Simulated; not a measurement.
# CH7SbSi: single points with varied inputs

Aim: run CH7SbSi under a spread of inputs, and see what each costs and gives.

The runs use an electronic-structure code, Gaussian basis; the settings change from run to run.

**1. The geometry**

The geometry comes from an earlier relaxation with PBE0-D4 in a triple-zeta def2 set; it is a stationary point, not always the lowest conformer. Sb takes a core potential in def2 sets; no spin-orbit term is included.

SMILES `[CH3][SbH][SiH3]`, 10 atoms, charge 0, spin multiplicity 1.

Atoms are counted from 1 here; the program's logs count them from 0.

Bond lengths: C1–Sb2 2.169 Å, C1–H4 1.088 Å, C1–H5 1.090 Å, C1–H6 1.090 Å, Sb2–Si3 2.571 Å, Sb2–H7 1.712 Å, Si3–H8 1.487 Å, Si3–H9 1.489 Å, Si3–H10 1.489 Å. Angles: Sb2–C1–H4 111.2°, Sb2–C1–H5 108.5°, Sb2–C1–H6 108.6°, H4–C1–H5 109.7°, H4–C1–H6 109.8°, H5–C1–H6 109.0°, C1–Sb2–Si3 93.8°, C1–Sb2–H7 94.3°, Si3–Sb2–H7 90.6°, Sb2–Si3–H8 110.3°, Sb2–Si3–H9 109.1°, Sb2–Si3–H10 111.8°, H8–Si3–H9 108.4°, H8–Si3–H10 109.0°, H9–Si3–H10 108.3°.

**2. wB97M-V/STO-3G**

This run has a grid of angular degree 47.

Contents of in.yaml:

```yaml
crystal:
  periodic: [false, false, false]
  atoms:
    - {symbol: C, position_ang: [-0.973403, 1.240859, -0.736081]}
    - {symbol: Sb, position_ang: [-0.667203, -0.893588, -0.971156]}
    - {symbol: Si, position_ang: [0.816725, -1.083587, 1.119352]}
    - {symbol: H, position_ang: [-0.036479, 1.751024, -0.521531]}
    - {symbol: H, position_ang: [-1.675717, 1.401781, 0.081707]}
    - {symbol: H, position_ang: [-1.405132, 1.633057, -1.656398]}
    - {symbol: H, position_ang: [0.718025, -0.717347, -1.961558]}
    - {symbol: H, position_ang: [1.537969, -2.384488, 1.122521]}
    - {symbol: H, position_ang: [-0.042658, -1.020660, 2.333198]}
    - {symbol: H, position_ang: [1.810973, 0.021750, 1.192945]}
basis:
  gaussian: {orbitals: STO-3G, final_grid: {core_spheres: 20, valence_spheres: 16, degree: 47}}
hamiltonian: {xc: {name: wB97M-V}}
```

Command:

```sh
$ dft run in.yaml --threads 4 --pin off --events-out ev --progress --plain --max-ram 10444MiB
```

Output:

```text
Functional definition: wB97M-V
  name "wB97M-V"
  cite "Mardirossian & Head-Gordon, J. Chem. Phys. 144, 214110 (2016) doi:10.1063/1.4952647"
  cite "Becke, J. Chem. Phys. 107, 8554 (1997) doi:10.1063/1.475007"
  cite "Vydrov & Van Voorhis, J. Chem. Phys. 133, 244103 (2010) doi:10.1063/1.3521275"
  # Of w^i u^j: cxij and so on, Table III.
  parameter omega = 0.3/bohr
  parameter cx = 0.15
  parameter cx01 = 1.007
  parameter cx10 = 0.259
  parameter css00 = 0.443
  parameter css04 = -1.437
  parameter css10 = -4.535
  parameter css20 = -3.390
  parameter css43 = 4.278
  parameter cos00 = 1.000
  parameter cos10 = 1.358
  parameter cos20 = 2.924
  parameter cos21 = -8.812
  parameter cos60 = -1.390
  parameter cos61 = 9.142
  parameter b = 6.0
  parameter c = 0.01
  gx(w, u) = 1 - cx + cx01*u + cx10*w
  gss(w, u) = css00 + css04*u^4 + css10*w + css20*w^2 + css43*w^4*u^3
  gos(w, u) = cos00 + cos10*w + (cos20 + cos21*u)*w^2 + (cos60 + cos61*u)*w^6
  exchange = spin_sum(e_x_unif_sr(omega)*gx(b97_w, b97_u_x)) + cx*exact_x_sr(omega) + exact_x_lr(omega)
  correlation = spin_sum(e_c_pw_mod_same_spin*gss(b97_w, b97_u_same))
      + integral(e_c_pw_mod_opposite_spin*gos(b97_w_opposite, b97_u_opposite)) + vv10(b, c)
536 factors; integrals over basis functions are off by at most 3.6e-5 eV
183 factors; integrals over basis functions are off by at most 3.1e-6 eV
mean field evaluation 1: about -179092.2013 eV, gradient 1.2e1 eV
mean field evaluation 2: about -179092.7999 eV, gradient 5.2e0 eV
mean field evaluation 4: about -179092.8922 eV, gradient 2.6e-1 eV
mean field evaluation 8: about -179092.8135 eV, gradient 3.2e-3 eV
mean field -179092.81348976 eV, -6581.5395022796 hartree, gradient 1.2e-5 eV, S^2 0.000000; 0 other end points of the search recorded, 0 dependent functions left out
reference -179092.81352231 eV, -6581.5395034757 hartree; 39, 39 occupied and 9, 9 virtual orbitals, 536 factors
Total energy: -179092.81352231 eV, -6581.5395034757 hartree
```

It took 1.8 s on 4 threads of Arm Neoverse V2, shared host.

**3. r2SCANh/def2-TZVP**

Options: density fitting with def2-universal-jkfit, D4 dispersion.

in.yaml, as its differences from that of step 2:

```diff
@@ -14,3 +14,4 @@
 basis:
-  gaussian: {orbitals: STO-3G, final_grid: {core_spheres: 20, valence_spheres: 16, degree: 47}}
-hamiltonian: {xc: {name: wB97M-V}}
+  gaussian: {orbitals: def2-TZVP, fitting: {mean_field: def2-universal-jkfit}}
+hamiltonian: {xc: {name: r2SCANh}, dispersion: d4}
+output: {forces: true}
```

Launched as before.

Output:

```text
Functional definition: r2SCANh
  name "r2SCANh"
  cite "Bursch, Neugebauer, Ehlert & Grimme, J. Chem. Phys. 156, 134105 (2022) doi:10.1063/5.0086040"
  cite "Furness, Kaplan, Ning, Perdew & Sun, J. Phys. Chem. Lett. 11, 8208 (2020) doi:10.1021/acs.jpclett.0c02405"
  cite "Furness, Kaplan, Ning, Perdew & Sun, J. Phys. Chem. Lett. 11, 9248 (2020) doi:10.1021/acs.jpclett.0c03077"
  parent r2scan
  parameter a = 0.1
  parameter k0 = 0.174
  parameter k1 = 0.065
  parameter a1 = 4.9479
  exchange = (1 - a)*r2scan_x(k0 = k0, k1 = k1, a1 = a1) + a*exact_x
  correlation = r2scan_c
547 factors; integrals over basis functions are off by at most 6.9e-1 eV
mean field evaluation 1: about -15560.9547 eV, gradient 5.3e1 eV
mean field evaluation 2: about -15552.5169 eV, gradient 7.2e1 eV
mean field evaluation 4: about -15567.5953 eV, gradient 3.7e0 eV
mean field evaluation 8: about -15567.6208 eV, gradient 4.7e-2 eV
mean field -15567.62084018 eV, -572.0995137640 hartree, gradient 4.8e-5 eV, S^2 0.000000; 0 other end points of the search recorded, 0 dependent functions left out
the calculation of the forces begins
reference -15567.62085338 eV, -572.0995142491 hartree; 25, 25 occupied and 135, 135 virtual orbitals, 547 factors
Total energy: -15567.67685942 eV, -572.1015724334 hartree
Atom 0 at    -0.973403     1.240859    -0.736081 Å, force    -0.006539     0.098159     0.010688 eV/Å
Atom 1 at    -0.667203    -0.893588    -0.971156 Å, force     0.019102    -0.047896    -0.024174 eV/Å
Atom 2 at     0.816725    -1.083587     1.119352 Å, force     0.031285    -0.005660     0.038520 eV/Å
Atom 3 at    -0.036479     1.751024    -0.521531 Å, force    -0.056619    -0.026282    -0.013494 eV/Å
Atom 4 at    -1.675717     1.401781     0.081707 Å, force     0.041541    -0.008949    -0.049181 eV/Å
Atom 5 at    -1.405132     1.633057    -1.656398 Å, force     0.025508    -0.022836     0.056496 eV/Å
Atom 6 at     0.718025    -0.717347    -1.961558 Å, force    -0.024754     0.003837     0.026916 eV/Å
Atom 7 at     1.537969    -2.384488     1.122521 Å, force    -0.027633     0.053697     0.002809 eV/Å
Atom 8 at    -0.042658    -1.020660     2.333198 Å, force     0.034836    -0.001942    -0.048867 eV/Å
Atom 9 at     1.810973     0.021750     1.192945 Å, force    -0.036725    -0.042128     0.000286 eV/Å
Dipole moment:    -0.076085     0.151628    -0.017658 e Å
```

Run time: 2.5 s. Hardware: 4 threads of Arm Neoverse V2, shared host.

Largest force 0.099 eV/Å, dipole 0.82 D.

**4. r2SCAN0/def2-TZVP**

Set apart from the defaults: charge +1, multiplicity 2, high accuracy.

in.yaml, as its differences from that of step 3:

```diff
@@ -14,4 +14,6 @@
 basis:
-  gaussian: {orbitals: def2-TZVP, fitting: {mean_field: def2-universal-jkfit}}
-hamiltonian: {xc: {name: r2SCANh}, dispersion: d4}
-output: {forces: true}
+  gaussian: {orbitals: def2-TZVP}
+total_charge: 1
+magnetization: {spin_polarized: true, initial_magnetization: 1}
+hamiltonian: {xc: {name: r2SCAN0}}
+accuracy: high
```

Same command.

Output:

```text
Functional definition: r2SCAN0
  name "r2SCAN0"
  cite "Bursch, Neugebauer, Ehlert & Grimme, J. Chem. Phys. 156, 134105 (2022) doi:10.1063/5.0086040"
  cite "Furness, Kaplan, Ning, Perdew & Sun, J. Phys. Chem. Lett. 11, 8208 (2020) doi:10.1021/acs.jpclett.0c02405"
  cite "Furness, Kaplan, Ning, Perdew & Sun, J. Phys. Chem. Lett. 11, 9248 (2020) doi:10.1021/acs.jpclett.0c03077"
  parent r2scan
  parameter a = 0.25
  parameter k0 = 0.174
  parameter k1 = 0.065
  parameter a1 = 4.9479
  exchange = (1 - a)*r2scan_x(k0 = k0, k1 = k1, a1 = a1) + a*exact_x
  correlation = r2scan_c
3170 factors; integrals over basis functions are off by at most 6.8e-9 eV
mean field evaluation 1: about -15547.8605 eV, gradient 4.6e1 eV
mean field evaluation 2: about -15525.6520 eV, gradient 6.8e1 eV
mean field evaluation 4: about -15558.1421 eV, gradient 3.5e0 eV
mean field evaluation 8: about -15558.2408 eV, gradient 1.6e-1 eV
mean field evaluation 16: about -15558.2415 eV, gradient 1.7e-3 eV
mean field evaluation 32: about -15558.2415 eV, gradient 2.9e-7 eV
mean field -15558.24154715 eV, -571.7548311027 hartree, gradient 7.8e-8 eV, S^2 0.757523; 2 other end points of the search recorded, 0 dependent functions left out
reference -15558.24155058 eV, -571.7548312290 hartree; 25, 24 occupied and 135, 136 virtual orbitals, 3170 factors
Total energy: -15558.24155058 eV, -571.7548312290 hartree
```

Run time: 21 s. Hardware: 4 threads of Arm Neoverse V2, shared host; peak memory 1.2 GiB.

⟨S²⟩ 0.758.

**5. SVWN5/ANO-RCC-VTZP**

Set apart from the defaults: relativity set to none, the search for lower states set to off.

in.yaml, as its differences from that of step 4:

```diff
@@ -14,6 +14,5 @@
 basis:
-  gaussian: {orbitals: def2-TZVP}
-total_charge: 1
-magnetization: {spin_polarized: true, initial_magnetization: 1}
-hamiltonian: {xc: {name: r2SCAN0}}
-accuracy: high
+  gaussian: {orbitals: ANO-RCC-VTZP}
+hamiltonian: {xc: {name: SVWN5}, pseudopotentials: {relativity: none}}
+scf: {lower_state_search: off}
+output: {forces: true}
```

The command is unchanged.

Output:

```text
Functional definition: SVWN5
  name "SVWN5"
  cite "Dirac, Proc. Camb. Phil. Soc. 26, 376 (1930) doi:10.1017/S0305004100016108"
  cite "Slater, Phys. Rev. 81, 385 (1951) doi:10.1103/PhysRev.81.385"
  cite "Vosko, Wilk & Nusair, Can. J. Phys. 58, 1200 (1980) doi:10.1139/p80-159"
  exchange = slater_x
  correlation = vwn5_c
these checks for a lower state are left out or cut short: stability, starts, cluster_reference, orbital_swaps, neighbouring_geometries, increment
1619 factors; their error is unknown
mean field evaluation 1: about -175458.6256 eV, gradient 6.7e1 eV
mean field evaluation 2: about -175437.8593 eV, gradient 9.9e1 eV
mean field evaluation 4: about -175468.6347 eV, gradient 1.0e1 eV
mean field evaluation 8: about -175468.8261 eV, gradient 2.2e-1 eV
mean field evaluation 16: about -175468.7960 eV, gradient 1.1e-4 eV
mean field -175468.79595205 eV, -6448.3593142162 hartree, gradient 7.6e-6 eV, S^2 0.000000; 0 other end points of the search recorded, 0 dependent functions left out
the calculation of the forces begins
reference -175468.79603138 eV, -6448.3593171315 hartree; 39, 39 occupied and 191, 191 virtual orbitals, 1619 factors
WARN: the results are in doubt because the basis set is contracted for relativity, which is off
Total energy: -175468.79603138 eV, -6448.3593171315 hartree
Atom 0 at    -0.973403     1.240859    -0.736081 Å, force     0.543179    -3.613661    -1.406906 eV/Å
Atom 1 at    -0.667203    -0.893588    -0.971156 Å, force     5.661453     4.437117     8.132446 eV/Å
Atom 2 at     0.816725    -1.083587     1.119352 Å, force    -5.033228    -0.199454    -7.609972 eV/Å
Atom 3 at    -0.036479     1.751024    -0.521531 Å, force     0.301122    -0.177337    -0.141635 eV/Å
Atom 4 at    -1.675717     1.401781     0.081707 Å, force    -0.302940    -0.466228    -0.078563 eV/Å
Atom 5 at    -1.405132     1.633057    -1.656398 Å, force     0.165055    -0.561883    -0.060111 eV/Å
Atom 6 at     0.718025    -0.717347    -1.961558 Å, force    -1.375373     0.584259     1.083774 eV/Å
Atom 7 at     1.537969    -2.384488     1.122521 Å, force    -0.013641    -0.005894     0.008423 eV/Å
Atom 8 at    -0.042658    -1.020660     2.333198 Å, force     0.130965     0.033751    -0.020288 eV/Å
Atom 9 at     1.810973     0.021750     1.192945 Å, force    -0.076591    -0.030669     0.092832 eV/Å
Dipole moment:     0.091540     0.287696     0.051238 e Å
In doubt: the basis set is contracted for relativity, which is off
Checks for a lower state left out: stability, starts, cluster_reference, orbital_swaps, neighbouring_geometries, increment
```

Run time: 3.1 s. Hardware: 4 threads of Arm Neoverse V2, shared host.

Largest force 10.857 eV/Å, dipole 1.47 D. The log holds a warning on this run.

**6. CAM-B3LYP/def2-SVP**

Set apart from the defaults: a grid of angular degree 11, a point charge of 2.00 e beside it.

in.yaml, as its differences from that of step 5:

```diff
@@ -14,5 +14,3 @@
 basis:
-  gaussian: {orbitals: ANO-RCC-VTZP}
-hamiltonian: {xc: {name: SVWN5}, pseudopotentials: {relativity: none}}
-scf: {lower_state_search: off}
-output: {forces: true}
+  gaussian: {orbitals: def2-SVP, final_grid: {core_spheres: 5, valence_spheres: 4, degree: 11}, point_charges: [{charge: 2.00, position_ang: [6.754, -0.752, -0.456]}]}
+hamiltonian: {xc: {name: CAM-B3LYP}}
```

Same command.

Output:

```text
Functional definition: CAM-B3LYP
  name "CAM-B3LYP"
  cite "Yanai, Tew & Handy, Chem. Phys. Lett. 393, 51 (2004) doi:10.1016/j.cplett.2004.06.011"
  cite "Iikura, Tsuneda, Yanai & Hirao, J. Chem. Phys. 115, 3540 (2001) doi:10.1063/1.1383587"
  cite "Becke, Phys. Rev. A 38, 3098 (1988) doi:10.1103/PhysRevA.38.3098"
  cite "Lee, Yang & Parr, Phys. Rev. B 37, 785 (1988) doi:10.1103/PhysRevB.37.785"
  cite "Vosko, Wilk & Nusair, Can. J. Phys. 58, 1200 (1980) doi:10.1139/p80-159"
  parameter alpha = 0.19
  parameter beta = 0.46
  parameter omega = 0.33/bohr
  parameter ac = 0.81
  # Exact exchange under (alpha + beta erf(omega r))/r, Becke's under what is left of 1/r.
  exchange = (1 - alpha - beta)*b88_x + beta*b88_x_sr(omega) + alpha*exact_x + beta*exact_x_lr(omega)
  correlation = (1 - ac)*vwn5_c + ac*lyp_c
1009 factors; integrals over basis functions are off by at most 1.2e-3 eV
340 factors; integrals over basis functions are off by at most 9.1e-6 eV
mean field evaluation 1: about -15558.7080 eV, gradient 3.5e1 eV
mean field evaluation 2: about -15558.4857 eV, gradient 3.5e1 eV
mean field evaluation 4: about -15561.7379 eV, gradient 6.6e-1 eV
mean field evaluation 8: about -15561.8162 eV, gradient 5.6e-2 eV
mean field evaluation 16: about -15561.8162 eV, gradient 2.4e-5 eV
mean field -15561.81624765 eV, -571.8861989231 hartree, gradient 2.4e-5 eV, S^2 0.000000; 0 other end points of the search recorded, 0 dependent functions left out
reference -15561.81633157 eV, -571.8862020071 hartree; 25, 25 occupied and 68, 68 virtual orbitals, 1009 factors
Total energy: -15561.81633157 eV, -571.8862020071 hartree
```

It took 0.65 s on 4 threads of Arm Neoverse V2, shared host.

(Continued in part 2 of 2.)
